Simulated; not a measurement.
# HgI2: a trial structure relaxed

Where does HgI2 go from the start given, structure reported for this formula (Cmc2_1, No. 36)?

Computed with an electronic-structure code (DFT PBE, scalar-relativistic, plane waves, PAW, unless a step's input says otherwise).

1 further run of the same task is left out (it didn't finish).

## (1) The structure to begin with

Symmetry: Cmc2_1, No. 36, orthorhombic system. The conventional cell has a = 4.734 Å, b = 7.408 Å, c = 13.943 Å, α = 90.00°, β = 90.00°, γ = 90.00°. Around Hg (site symmetry m) lie 2 I at 2.63 Å. I (site symmetry m) is surrounded by 1 Hg at 2.63 Å.

As a file:

```xyz
6
Lattice="2.3668 -3.7041 0.0000 2.3668 3.7041 0.0000 0.0000 0.0000 13.9430" Properties=species:S:1:pos:R:3 pbc="T T T"
Hg    2.3668    1.1750   13.8886
Hg    2.3668   -1.1750    6.9171
I     2.3668    3.0418   12.0356
I     2.3668   -3.0418    5.0641
I     2.3668   -0.6897    1.7973
I     2.3668    0.6897    8.7688
```

## (2) Probe: one point at the start

The input, input.yaml:

```yaml
crystal:
  lattice:
    - [2.3668, -3.70415, 0.0]
    - [2.3668, 3.70415, 0.0]
    - [0.0, 0.0, 13.943]
  atoms:
    - { symbol: Hg, position: [0.3414, 0.6586, 0.9961] }
    - { symbol: Hg, position: [0.6586, 0.3414, 0.4961] }
    - { symbol: I, position: [0.0894, 0.9106, 0.8632] }
    - { symbol: I, position: [0.9106, 0.0894, 0.3632] }
    - { symbol: I, position: [0.5931, 0.4069, 0.1289] }
    - { symbol: I, position: [0.4069, 0.5931, 0.6289] }
basis:
  ecutwfc: 420
kpoints:
  mp_grid: { grid: [4, 4, 2] }
hamiltonian:
  xc: pbe
scf:
  occupations: { method: gaussian, width: 0.1 }
  lower_state_search: "off"
output:
  forces: true
  stress: true
  eigenvalues: true
```

Started as:

```
$ dft run input.yaml --threads 1 --pin off --max-ram 2560MiB --backend cpu --events-out ev --progress --plain --runs-dir out
```

Log:

```text
Warning: RAYON_NUM_THREADS=1 ignored (pool sized by the plan → 1); use --threads N
Engine: dft, aarch64-unknown-linux-gnu
Pseudopotentials: kind: paw
Pseudopotential: Hg, paw, valence charge 20, recommended cutoff 420 eV (normal), Hg.paw
Pseudopotential: I, paw, valence charge 17, recommended cutoff 420 eV (normal), I.paw
Functional definition: PBE
  parameter kappa = 0.804
  parameter beta = 0.06672455060314922
  exchange = pbe_x(kappa = kappa, mu = beta*pi^2/3)
  correlation = pbe_c(beta = beta)
Crystal: 6 atoms, lattice volume = 244.476 Å³
Basis set: ecut = 420 eV, 4801 PW (Γ), exchange–correlation on 60×60×192 points (8 copies of the dense FFT grid, shifted against one another)
Bands: 65, of which v1, the nominal top of the filled ones, is band 54 counted from 1 (53 counted from 0)
Symmetry: 4 space group operations
Space group: Cmc21 (ITA 36), of the structure as read, at distance tolerance 6.3e-5 Å
k-points: 14 of 32
Non-local potential: Hg, projectors of the file, l = 0: 3, l = 1: 2, l = 2: 2, l = 3: 1
Non-local potential: I, projectors of the file, l = 0: 2, l = 1: 2, l = 2: 2, l = 3: 2
PAW form: soft (Blöchl's): semilocal exchange-correlation on the pseudo side does not see the compensation charge
PAW one-centre angular grid: Hg, 590 points (default); XC on 64 Gauss nodes
PAW one-centre angular grid: I, 590 points (default); XC on 64 Gauss nodes
Initial density: superposition of atomic densities (neutral atoms: chi_scale 0, normalization atom), corrected by the library's trained network
Initial wavefunctions: pseudopotential atomic-orbital guess
Functional: x = pbe(κ = 0.804, μ = 0.2195149727645171), c = pbe(β = 0.06672455060314922)
SCF iter   1: F=—  HF=-57680.181690 eV  |F-HF|=—  |Δ(HF+E_count)|=         —  Δρ=9.71e-4  dr2=4.10e-3  ethr=1.77e-3  ⟨swp⟩=8.5  Hψ=3972  notcnv=0  defer=15
preconditioner: auto → Resta (q_TF=auto, 2.381 Å⁻¹)  ε∞=3.6  [insulator: Δε(μ)=2.025 eV  Ē_g=10.626 eV  σ=0.100 eV  W_gap=1.00  n_scr=52 (ndim 8)  ℏωp=17.1 eV  f_vac=0.169  D(μ)=0.00/eV (n_scr^D=0)  ε∞_Penn≈3.6]
SCF iter   2: F=—  HF=-57680.185848 eV  |F-HF|=—  |Δ(HF+E_count)|=   4.16e-3  Δρ=5.23e-4  dr2=1.04e-3  ethr=3.80e-6  ⟨swp⟩=2.9  Hψ=1630  notcnv=0  defer=19
SCF iter   3: F=—  HF=-57680.185871 eV  |F-HF|=—  |Δ(HF+E_count)|=   2.32e-5  Δρ=3.25e-4  dr2=3.18e-4  ethr=9.67e-7  ⟨swp⟩=1.6  Hψ=883  notcnv=0
automatic band count: iteration 3 solves 62 bands in place of 65: the levels show a gap, and the empty bands left out lie too high to hold charge; the band table lists the bands solved (type scf.n_extra_bands for more)
SCF iter   4: F=—  HF=-57680.186010 eV  |F-HF|=—  |Δ(HF+E_count)|=   1.39e-4  Δρ=5.88e-5  dr2=1.87e-5  ethr=2.94e-7  ⟨swp⟩=2.0  Hψ=1204  notcnv=0
SCF iter   5: F=—  HF=-57680.186241 eV  |F-HF|=—  |Δ(HF+E_count)|=   2.32e-4  Δρ=2.83e-5  dr2=5.66e-6  ethr=1.73e-8  ⟨swp⟩=2.1  Hψ=1092  notcnv=0
SCF iter   6: F=—  HF=-57680.186241 eV  |F-HF|=—  |Δ(HF+E_count)|=   1.24e-7  Δρ=1.14e-5  dr2=9.12e-7  ethr=5.24e-9  ⟨swp⟩=2.1  Hψ=1032  notcnv=0
SCF iter   7: F=-57680.186241 eV  HF=-57680.186241 eV  |F-HF|=1.34e-8  |Δ(HF+E_count)|=   7.91e-9  Δρ=3.32e-6  dr2=6.32e-8  ethr=9.26e-11  ⟨swp⟩=9.4  Hψ=4172  notcnv=0
SCF 1 converged in 7 iterations: F = -57680.186241 eV  dr2 = 6.32e-8
SCF converged after 7 iterations
Free energy (F): -57680.186241 eV
Harris-Foulkes:  -57680.186241 eV  (|F-HF|=1.34e-8)
Internal energy: -57680.186241 eV  (E = F + TS)
E sigma→0 (E₀):  -57680.186241 eV
Fermi energy:    6.090801 eV
--- Per-component energies (eV) ---
  E_band       = -2657.202028
  E_kinetic    = 1960.880515
  E_local      = -16209.908204  (includes V_loc(G=0)·N_el)
  E_nonlocal   = -217.899274
  E_hartree    = 7696.018775
  E_xc         = -950.894771
  E_vxc        = -1035.771670  (∫ρ·V_xc dr)
  E_paw        = -39152.790368  (= ΣΔE_a)
  E_vpaw       = -2546.554017  (= ΣTr[D̂ρ^β])
  E_aug_tail   = 0.001818  (compensation charges beyond the density's cutoff)
  E_ewald      = -10805.594733
  E_smearing   = -0.000000  (= −TS)
  E_closure    = -0.000000  (closes the sum)
  Σ components = -57680.186241   (vs F -57680.186241, Δ=0.00e0)
--- Forces (eV/Å), atoms counted from 1 ---
  atom   1  Hg     0.00000000     0.00813907    -0.00314396
  atom   2  Hg     0.00000000    -0.00813907    -0.00314396
  atom   3  I      0.00000000     0.17887449    -0.23579222
  atom   4  I      0.00000000    -0.17887449    -0.23579222
  atom   5  I      0.00000000    -0.21451057     0.23892463
  atom   6  I      0.00000000     0.21451057     0.23892463
  max |Σ_I F_I| component: 2.31e-5 eV/Å
--- Stress (GPa, compression-positive) ---
        1.214287       0.000000       0.000000
        0.000000       2.311688       0.000000
        0.000000       0.000000       1.869970
  P = ⅓ Tr σ = 1.7986 GPa (17.986 kbar)
--- Band table (eV; the first three rows and the last of 14) ---
  k-point 0: bands = ["-108.8229", "-108.8229", "-57.4178", "-57.4178", "-57.2252", "-57.2252", "-57.2151", "-57.2151", "-38.9058", "-38.9057", "-38.8982", "-38.8981", "-38.8428", "-38.8427", "-38.8310", "-38.8310", "-38.8308", "-38.8308", "-38.8259", "-38.8259", "-38.6520", "-38.6520", "-38.6513", "-38.6513", "-38.6389", "-38.6389", "-38.6384", "-38.6384", "-7.0269", "-6.8410", "-6.5272", "-6.2814", "-1.4427", "-1.3382", "-0.9925", "-0.9732", "-0.9513", "-0.9504", "-0.5663", "-0.5661", "-0.4972", "-0.4961", "1.2548", "1.6853", "3.0422", "3.8170", "4.5515", "4.7290", "4.7781", "4.9011", "4.9114", "4.9429", "4.9913", "5.0230", "7.3054", "8.3911", "9.2989", "9.4410", "10.4648", "10.5174", "12.2298", "12.6255"]
  k-point 1: bands = ["-108.8229", "-108.8229", "-57.4178", "-57.4178", "-57.2252", "-57.2252", "-57.2151", "-57.2151", "-38.9057", "-38.9057", "-38.8981", "-38.8981", "-38.8427", "-38.8427", "-38.8310", "-38.8310", "-38.8308", "-38.8308", "-38.8259", "-38.8259", "-38.6520", "-38.6520", "-38.6513", "-38.6513", "-38.6389", "-38.6389", "-38.6384", "-38.6384", "-6.9540", "-6.9540", "-6.3847", "-6.3847", "-1.3882", "-1.3882", "-0.9841", "-0.9841", "-0.9509", "-0.9509", "-0.5662", "-0.5662", "-0.4967", "-0.4967", "1.4256", "1.4256", "3.5049", "3.5049", "4.5921", "4.5921", "4.7505", "4.7505", "4.9251", "4.9251", "5.0772", "5.0772", "7.8545", "7.8545", "9.3849", "9.3849", "10.4919", "10.4919", "12.4222", "12.4222"]
  k-point 2: bands = ["-108.8229", "-108.8229", "-57.4178", "-57.4178", "-57.2252", "-57.2252", "-57.2151", "-57.2151", "-38.9058", "-38.9057", "-38.8982", "-38.8981", "-38.8427", "-38.8427", "-38.8310", "-38.8310", "-38.8308", "-38.8307", "-38.8259", "-38.8259", "-38.6519", "-38.6519", "-38.6513", "-38.6513", "-38.6389", "-38.6389", "-38.6384", "-38.6384", "-6.8768", "-6.7256", "-6.4540", "-6.2639", "-1.3878", "-1.2894", "-0.9855", "-0.9779", "-0.9079", "-0.9010", "-0.5566", "-0.5490", "-0.4867", "-0.4863", "1.3717", "1.5131", "2.9040", "3.4045", "3.6752", "3.8430", "4.1526", "4.6136", "4.6673", "4.7605", "4.7723", "4.9896", "7.7397", "8.1010", "9.7047", "9.7483", "10.5162", "10.6252", "12.2424", "12.4654"]
  k-point 13: bands = ["-108.8229", "-108.8229", "-57.4179", "-57.4179", "-57.2253", "-57.2253", "-57.2151", "-57.2151", "-38.9058", "-38.9058", "-38.8982", "-38.8982", "-38.8425", "-38.8425", "-38.8309", "-38.8309", "-38.8306", "-38.8306", "-38.8257", "-38.8257", "-38.6518", "-38.6518", "-38.6514", "-38.6514", "-38.6388", "-38.6388", "-38.6384", "-38.6384", "-6.5121", "-6.5121", "-6.3130", "-6.3130", "-1.2101", "-1.2101", "-0.8741", "-0.8741", "-0.8699", "-0.8699", "-0.5584", "-0.5584", "-0.4923", "-0.4923", "1.2085", "1.2085", "2.4044", "2.4044", "3.3853", "3.3853", "3.6859", "3.6859", "4.6359", "4.6359", "4.6633", "4.6633", "7.3436", "7.3436", "9.8921", "9.8921", "11.1035", "11.1035", "11.1139", "11.1139"]
```

Run time: 25 s. Hardware: 1 thread of Arm Neoverse N1, shared host; peak memory 0.48 GiB.

From the probe: pressure 1.8 GPa, largest force 0.32 eV/Å, gap on this mesh 2.02 eV. By this gap the next run takes a mesh of 8×8×2 and a smearing of 0.02 eV.

(Part 1 of 4 ends here.)
